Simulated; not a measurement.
# AlB2H4NO: single points with varied inputs, part 2 of 2

Gaussian basis; the settings change from run to run. The steps go on from the part before.

### 7 r2SCAN50/def2-TZVPD

Set apart from the defaults: charge +1, multiplicity 2, high accuracy, the search for lower states set to light.

Input file in.yaml:

```yaml
crystal:
  periodic: [false, false, false]
  atoms:
    - {symbol: N, position_ang: [1.035952, 0.533943, -1.351299]}
    - {symbol: B, position_ang: [0.334599, -0.390236, -0.615379]}
    - {symbol: Al, position_ang: [-1.019887, -1.711221, 0.109724]}
    - {symbol: B, position_ang: [-0.529831, 0.029920, 1.012144]}
    - {symbol: O, position_ang: [-0.482779, 1.267166, 1.508135]}
    - {symbol: H, position_ang: [1.639228, 1.230205, -0.940659]}
    - {symbol: H, position_ang: [0.985001, 0.585752, -2.357225]}
    - {symbol: H, position_ang: [-0.577907, -3.137020, 0.674358]}
    - {symbol: H, position_ang: [-1.295976, 1.545192, 1.943101]}
basis:
  gaussian: {orbitals: def2-TZVPD}
total_charge: 1
magnetization: {spin_polarized: true, initial_magnetization: 1}
hamiltonian: {xc: {name: r2SCAN50}}
accuracy: high
scf: {lower_state_search: light}
output: {forces: true}
```

The run is started by

```
$ dft run in.yaml --threads 2 --pin off --events-out ev --progress --plain --max-ram 4352MiB
```

The program printed:

```text
Functional definition: r2SCAN50
  name "r2SCAN50"
  cite "Bursch, Neugebauer, Ehlert & Grimme, J. Chem. Phys. 156, 134105 (2022) doi:10.1063/5.0086040"
  cite "Furness, Kaplan, Ning, Perdew & Sun, J. Phys. Chem. Lett. 11, 8208 (2020) doi:10.1021/acs.jpclett.0c02405"
  cite "Furness, Kaplan, Ning, Perdew & Sun, J. Phys. Chem. Lett. 11, 9248 (2020) doi:10.1021/acs.jpclett.0c03077"
  parent r2scan
  parameter a = 0.5
  parameter k0 = 0.174
  parameter k1 = 0.065
  parameter a1 = 4.9479
  exchange = (1 - a)*r2scan_x(k0 = k0, k1 = k1, a1 = a1) + a*exact_x
  correlation = r2scan_c
3730 factors; integrals over basis functions are off by at most 3.8e-9 eV
mean field evaluation 1: about -11525.8659 eV, gradient 6.1e1 eV
mean field evaluation 2: about -11498.5119 eV, gradient 8.8e1 eV
mean field evaluation 4: about -11540.5639 eV, gradient 3.6e0 eV
mean field evaluation 8: about -11540.7136 eV, gradient 6.6e-1 eV
mean field evaluation 16: about -11540.7189 eV, gradient 2.2e-2 eV
mean field evaluation 32: about -11540.7190 eV, gradient 7.0e-4 eV
mean field evaluation 64: about -11540.7190 eV, gradient 1.8e-7 eV
mean field -11540.71900426 eV, -424.1136008261 hartree, gradient 8.2e-8 eV, S^2 0.774637; 4 other end points of the search recorded, 0 dependent functions left out
the calculation of the forces begins
reference -11540.71900713 eV, -424.1136009318 hartree; 21, 20 occupied and 209, 210 virtual orbitals, 3730 factors
Total energy: -11540.71900713 eV, -424.1136009318 hartree
Atom 0 at     1.035952     0.533943    -1.351299 Å, force    -0.586479    -0.777775     1.172690 eV/Å
Atom 1 at     0.334599    -0.390236    -0.615379 Å, force     1.271382     0.968503    -2.813239 eV/Å
Atom 2 at    -1.019887    -1.711221     0.109724 Å, force     0.702616    -1.015048     0.411083 eV/Å
Atom 3 at    -0.529831     0.029920     1.012144 Å, force    -0.803122     2.865288     2.357251 eV/Å
Atom 4 at    -0.482779     1.267166     1.508135 Å, force    -0.315209    -2.277917    -0.990450 eV/Å
Atom 5 at     1.639228     1.230205    -0.940659 Å, force    -0.159533    -0.122006    -0.142738 eV/Å
Atom 6 at     0.985001     0.585752    -2.357225 Å, force     0.032999    -0.137807     0.247018 eV/Å
Atom 7 at    -0.577907    -3.137020     0.674358 Å, force    -0.482380     0.376751    -0.278380 eV/Å
Atom 8 at    -1.295976     1.545192     1.943101 Å, force     0.339725     0.120010     0.036766 eV/Å
Dipole moment:    -0.349678     0.058270    -0.264766 e Å
```

Run time: 89 s. Hardware: 2 threads of Intel Xeon Platinum 8488C, shared host; peak memory 1.9 GiB.

Largest force 3.796 eV/Å, ⟨S²⟩ 0.775.

### 8 RPBE/6-31++G**

Options: atoms shaken by 0.15 Å, D3(BJ) with three-body dispersion, relativity set to none.

Input file in.yaml:

```yaml
crystal:
  periodic: [false, false, false]
  atoms:
    - {symbol: N, position_ang: [1.172756, 0.516874, -1.296989]}
    - {symbol: B, position_ang: [0.311417, -0.442401, -0.396934]}
    - {symbol: Al, position_ang: [-1.071091, -1.821819, -0.144987]}
    - {symbol: B, position_ang: [-0.332365, 0.124666, 1.228617]}
    - {symbol: O, position_ang: [-0.500585, 1.267033, 1.588272]}
    - {symbol: H, position_ang: [1.584295, 1.280126, -0.987721]}
    - {symbol: H, position_ang: [0.975395, 0.788564, -2.592346]}
    - {symbol: H, position_ang: [-0.343422, -3.201861, 0.901541]}
    - {symbol: H, position_ang: [-1.422835, 1.618891, 1.903039]}
basis:
  gaussian: {orbitals: "6-31++G**"}
hamiltonian: {xc: {name: RPBE}, dispersion: d3bjatm, pseudopotentials: {relativity: none}}
```

The command is unchanged.

The program printed:

```text
Functional definition: RPBE
  name "RPBE"
  cite "Hammer, Hansen & Nørskov, Phys. Rev. B 59, 7413 (1999) doi:10.1103/PhysRevB.59.7413"
  cite "Perdew, Burke & Ernzerhof, Phys. Rev. Lett. 77, 3865 (1996) doi:10.1103/PhysRevLett.77.3865"
  parameter kappa = 0.804
  parameter beta = 0.06672455060314922
  exchange = rpbe_x(kappa = kappa, mu = beta*pi^2/3)
  correlation = pbe_c(beta = beta)
1173 factors; their error is unknown
mean field evaluation 1: about -11523.2074 eV, gradient 9.5e1 eV
mean field evaluation 2: about -11258.5351 eV, gradient 2.2e2 eV
mean field evaluation 4: about -11542.8331 eV, gradient 3.6e1 eV
mean field evaluation 8: about -11547.0502 eV, gradient 4.2e0 eV
mean field evaluation 16: about -11547.0526 eV, gradient 3.7e-3 eV
mean field -11547.05256676 eV, -424.3463549550 hartree, gradient 3.9e-5 eV, S^2 0.000000; 0 other end points of the search recorded, 0 dependent functions left out
reference -11547.05264649 eV, -424.3463578850 hartree; 21, 21 occupied and 102, 102 virtual orbitals, 1173 factors
Total energy: -11548.16264410 eV, -424.3871495447 hartree
```

It took 1.4 s on 2 threads of Intel Xeon Platinum 8488C, shared host.

### 9 PBE-QIDH/aug-cc-pVDZ

Input file in.yaml:

```yaml
crystal:
  periodic: [false, false, false]
  atoms:
    - {symbol: N, position_ang: [1.035952, 0.533943, -1.351299]}
    - {symbol: B, position_ang: [0.334599, -0.390236, -0.615379]}
    - {symbol: Al, position_ang: [-1.019887, -1.711221, 0.109724]}
    - {symbol: B, position_ang: [-0.529831, 0.029920, 1.012144]}
    - {symbol: O, position_ang: [-0.482779, 1.267166, 1.508135]}
    - {symbol: H, position_ang: [1.639228, 1.230205, -0.940659]}
    - {symbol: H, position_ang: [0.985001, 0.585752, -2.357225]}
    - {symbol: H, position_ang: [-0.577907, -3.137020, 0.674358]}
    - {symbol: H, position_ang: [-1.295976, 1.545192, 1.943101]}
basis:
  gaussian: {orbitals: aug-cc-pVDZ}
hamiltonian: {xc: {name: PBE-QIDH}}
output: {forces: true}
```

The command is unchanged.

The program printed:

```text
Functional definition: PBE-QIDH
  name "PBE-QIDH"
  cite "Brémond, Sancho-García, Pérez-Jiménez & Adamo, J. Chem. Phys. 141, 031101 (2014) doi:10.1063/1.4890314"
  cite "Perdew, Burke & Ernzerhof, Phys. Rev. Lett. 77, 3865 (1996) doi:10.1103/PhysRevLett.77.3865"
  parameter a = 3^(-1/3)
  parameter c = 1/3
  exchange = (1 - a)*pbe_x + a*exact_x
  correlation = (1 - c)*pbe_c + c*(mp2_os + mp2_ss)
1514 factors; integrals over basis functions are off by at most 7.3e-4 eV
mean field evaluation 1: about -11524.8067 eV, gradient 5.5e1 eV
mean field evaluation 2: about -11524.9060 eV, gradient 5.5e1 eV
mean field evaluation 4: about -11531.6543 eV, gradient 4.1e0 eV
mean field evaluation 8: about -11531.7387 eV, gradient 6.0e-1 eV
mean field evaluation 16: about -11531.7433 eV, gradient 6.8e-3 eV
mean field -11531.74326315 eV, -423.7837484243 hartree, gradient 9.1e-6 eV, S^2 0.000000; 0 other end points of the search recorded, 0 dependent functions left out
9 core orbitals not correlated: weight in the atoms' cores, before any rotation towards them, 1.000 or more for the frozen orbitals, at most 0.000 for the correlated occupied ones
reference -11531.74328718 eV, -423.7837493077 hartree; 12, 12 occupied and 134, 134 virtual orbitals, 1514 factors
second order -19.13961083 eV of doubles, -0.00000000 eV of singles
the calculation of the forces begins
Total energy: -11538.12315746 eV, -424.0182052159 hartree
Atom 0 at     1.035952     0.533943    -1.351299 Å, force     0.142968     0.222200    -0.163711 eV/Å
Atom 1 at     0.334599    -0.390236    -0.615379 Å, force     0.033471    -0.069449     0.009539 eV/Å
Atom 2 at    -1.019887    -1.711221     0.109724 Å, force    -0.155535    -0.309675    -0.002495 eV/Å
Atom 3 at    -0.529831     0.029920     1.012144 Å, force    -0.046616    -0.185326     0.020754 eV/Å
Atom 4 at    -0.482779     1.267166     1.508135 Å, force    -0.027636     0.436396     0.183197 eV/Å
Atom 5 at     1.639228     1.230205    -0.940659 Å, force    -0.000071    -0.002170     0.039734 eV/Å
Atom 6 at     0.985001     0.585752    -2.357225 Å, force    -0.017192    -0.032082    -0.013015 eV/Å
Atom 7 at    -0.577907    -3.137020     0.674358 Å, force    -0.015652     0.017400    -0.009712 eV/Å
Atom 8 at    -1.295976     1.545192     1.943101 Å, force     0.086264    -0.077294    -0.064291 eV/Å
Dipole moment:     0.011986     0.582901    -0.184670 e Å
```

Wall time 12 s (2 threads of Intel Xeon Platinum 8488C, shared host); peak memory 0.58 GiB.

Largest force 0.474 eV/Å, dipole 2.94 D.

### 10 PBE-QIDH/6-31G*

Set apart from the defaults: relativity set to none, the search for lower states set to full.

in.yaml, as its differences from that of step 9:

```diff
@@ -13,4 +13,4 @@
 basis:
-  gaussian: {orbitals: aug-cc-pVDZ}
-hamiltonian: {xc: {name: PBE-QIDH}}
-output: {forces: true}
+  gaussian: {orbitals: "6-31G*"}
+hamiltonian: {xc: {name: PBE-QIDH}, pseudopotentials: {relativity: none}}
+scf: {lower_state_search: full}
```

Launched as before.

The program printed:

```text
Functional definition: PBE-QIDH
  name "PBE-QIDH"
  cite "Brémond, Sancho-García, Pérez-Jiménez & Adamo, J. Chem. Phys. 141, 031101 (2014) doi:10.1063/1.4890314"
  cite "Perdew, Burke & Ernzerhof, Phys. Rev. Lett. 77, 3865 (1996) doi:10.1103/PhysRevLett.77.3865"
  parameter a = 3^(-1/3)
  parameter c = 1/3
  exchange = (1 - a)*pbe_x + a*exact_x
  correlation = (1 - c)*pbe_c + c*(mp2_os + mp2_ss)
838 factors; integrals over basis functions are off by at most 8.7e-4 eV
mean field evaluation 1: about -11526.5922 eV, gradient 4.2e1 eV
mean field evaluation 2: about -11526.6286 eV, gradient 4.2e1 eV
mean field evaluation 4: about -11530.3172 eV, gradient 3.6e0 eV
mean field evaluation 8: about -11530.3769 eV, gradient 2.1e-1 eV
mean field evaluation 16: about -11530.3778 eV, gradient 1.2e-3 eV
mean field -11530.37781528 eV, -423.7335691406 hartree, gradient 9.4e-6 eV, S^2 0.000000; 0 other end points of the search recorded, 0 dependent functions left out
9 core orbitals not correlated: weight in the atoms' cores, before any rotation towards them, 1.000 or more for the frozen orbitals, at most 0.000 for the correlated occupied ones
reference -11530.37782740 eV, -423.7335695860 hartree; 12, 12 occupied and 66, 66 virtual orbitals, 838 factors
second order -17.40149038 eV of doubles, -0.00000000 eV of singles
Total energy: -11536.17832419 eV, -423.9467339114 hartree
```

Run time: 1.9 s. Hardware: 2 threads of Intel Xeon Platinum 8488C, shared host.

### 11 All runs side by side

```tsv
level	charge	multiplicity	geometry	functions	energy (eV)	time
RPA/def2-TZVP	0	1	relaxed	185	-11531.968	3.9 s
SPW92/6-31G	0	1	relaxed	57	-11477.394	0.8 s
SVWN5/def2-TZVPD	0	1	relaxed	230	-11482.640	3 s
B97/def2-mTZVPP	0	1	relaxed	128	-11550.350	6.5 s
wB97X-V/def2-TZVPP	0	1	relaxed	222	-11550.212	9.5 s
r2SCAN50/def2-TZVPD	1	2	relaxed	230	-11540.719	89 s
RPBE/6-31++G**	0	1	shaken	123	-11548.163	1.4 s
PBE-QIDH/aug-cc-pVDZ	0	1	relaxed	155	-11538.123	12 s
PBE-QIDH/6-31G*	0	1	relaxed	87	-11536.178	1.9 s
```

### 12 What came out

What follows sums up all 2 parts.

```
                                         quantity                      value
                                             runs                          9
                                         quickest         SPW92/6-31G, 0.8 s
                                          slowest  r2SCAN50/def2-TZVPD, 89 s
spread of total energies, same state and geometry                    73.0 eV
                  dipole, same state and geometry             2.85 to 3.64 D
```

In words: r2SCAN50/def2-TZVPD took 111 times as long as SPW92/6-31G. The jobs differ in tasks and options as well as level. The totals spread over 73 eV; they can't be compared across methods or bases. At the PBE0-D4/def2-TZVP geometry and in the same state, runs without warnings or point charges leave forces up to 1.36 eV/Å (SPW92/6-31G). At that geometry and state the dipole changes by 28 % between the lowest and highest value.
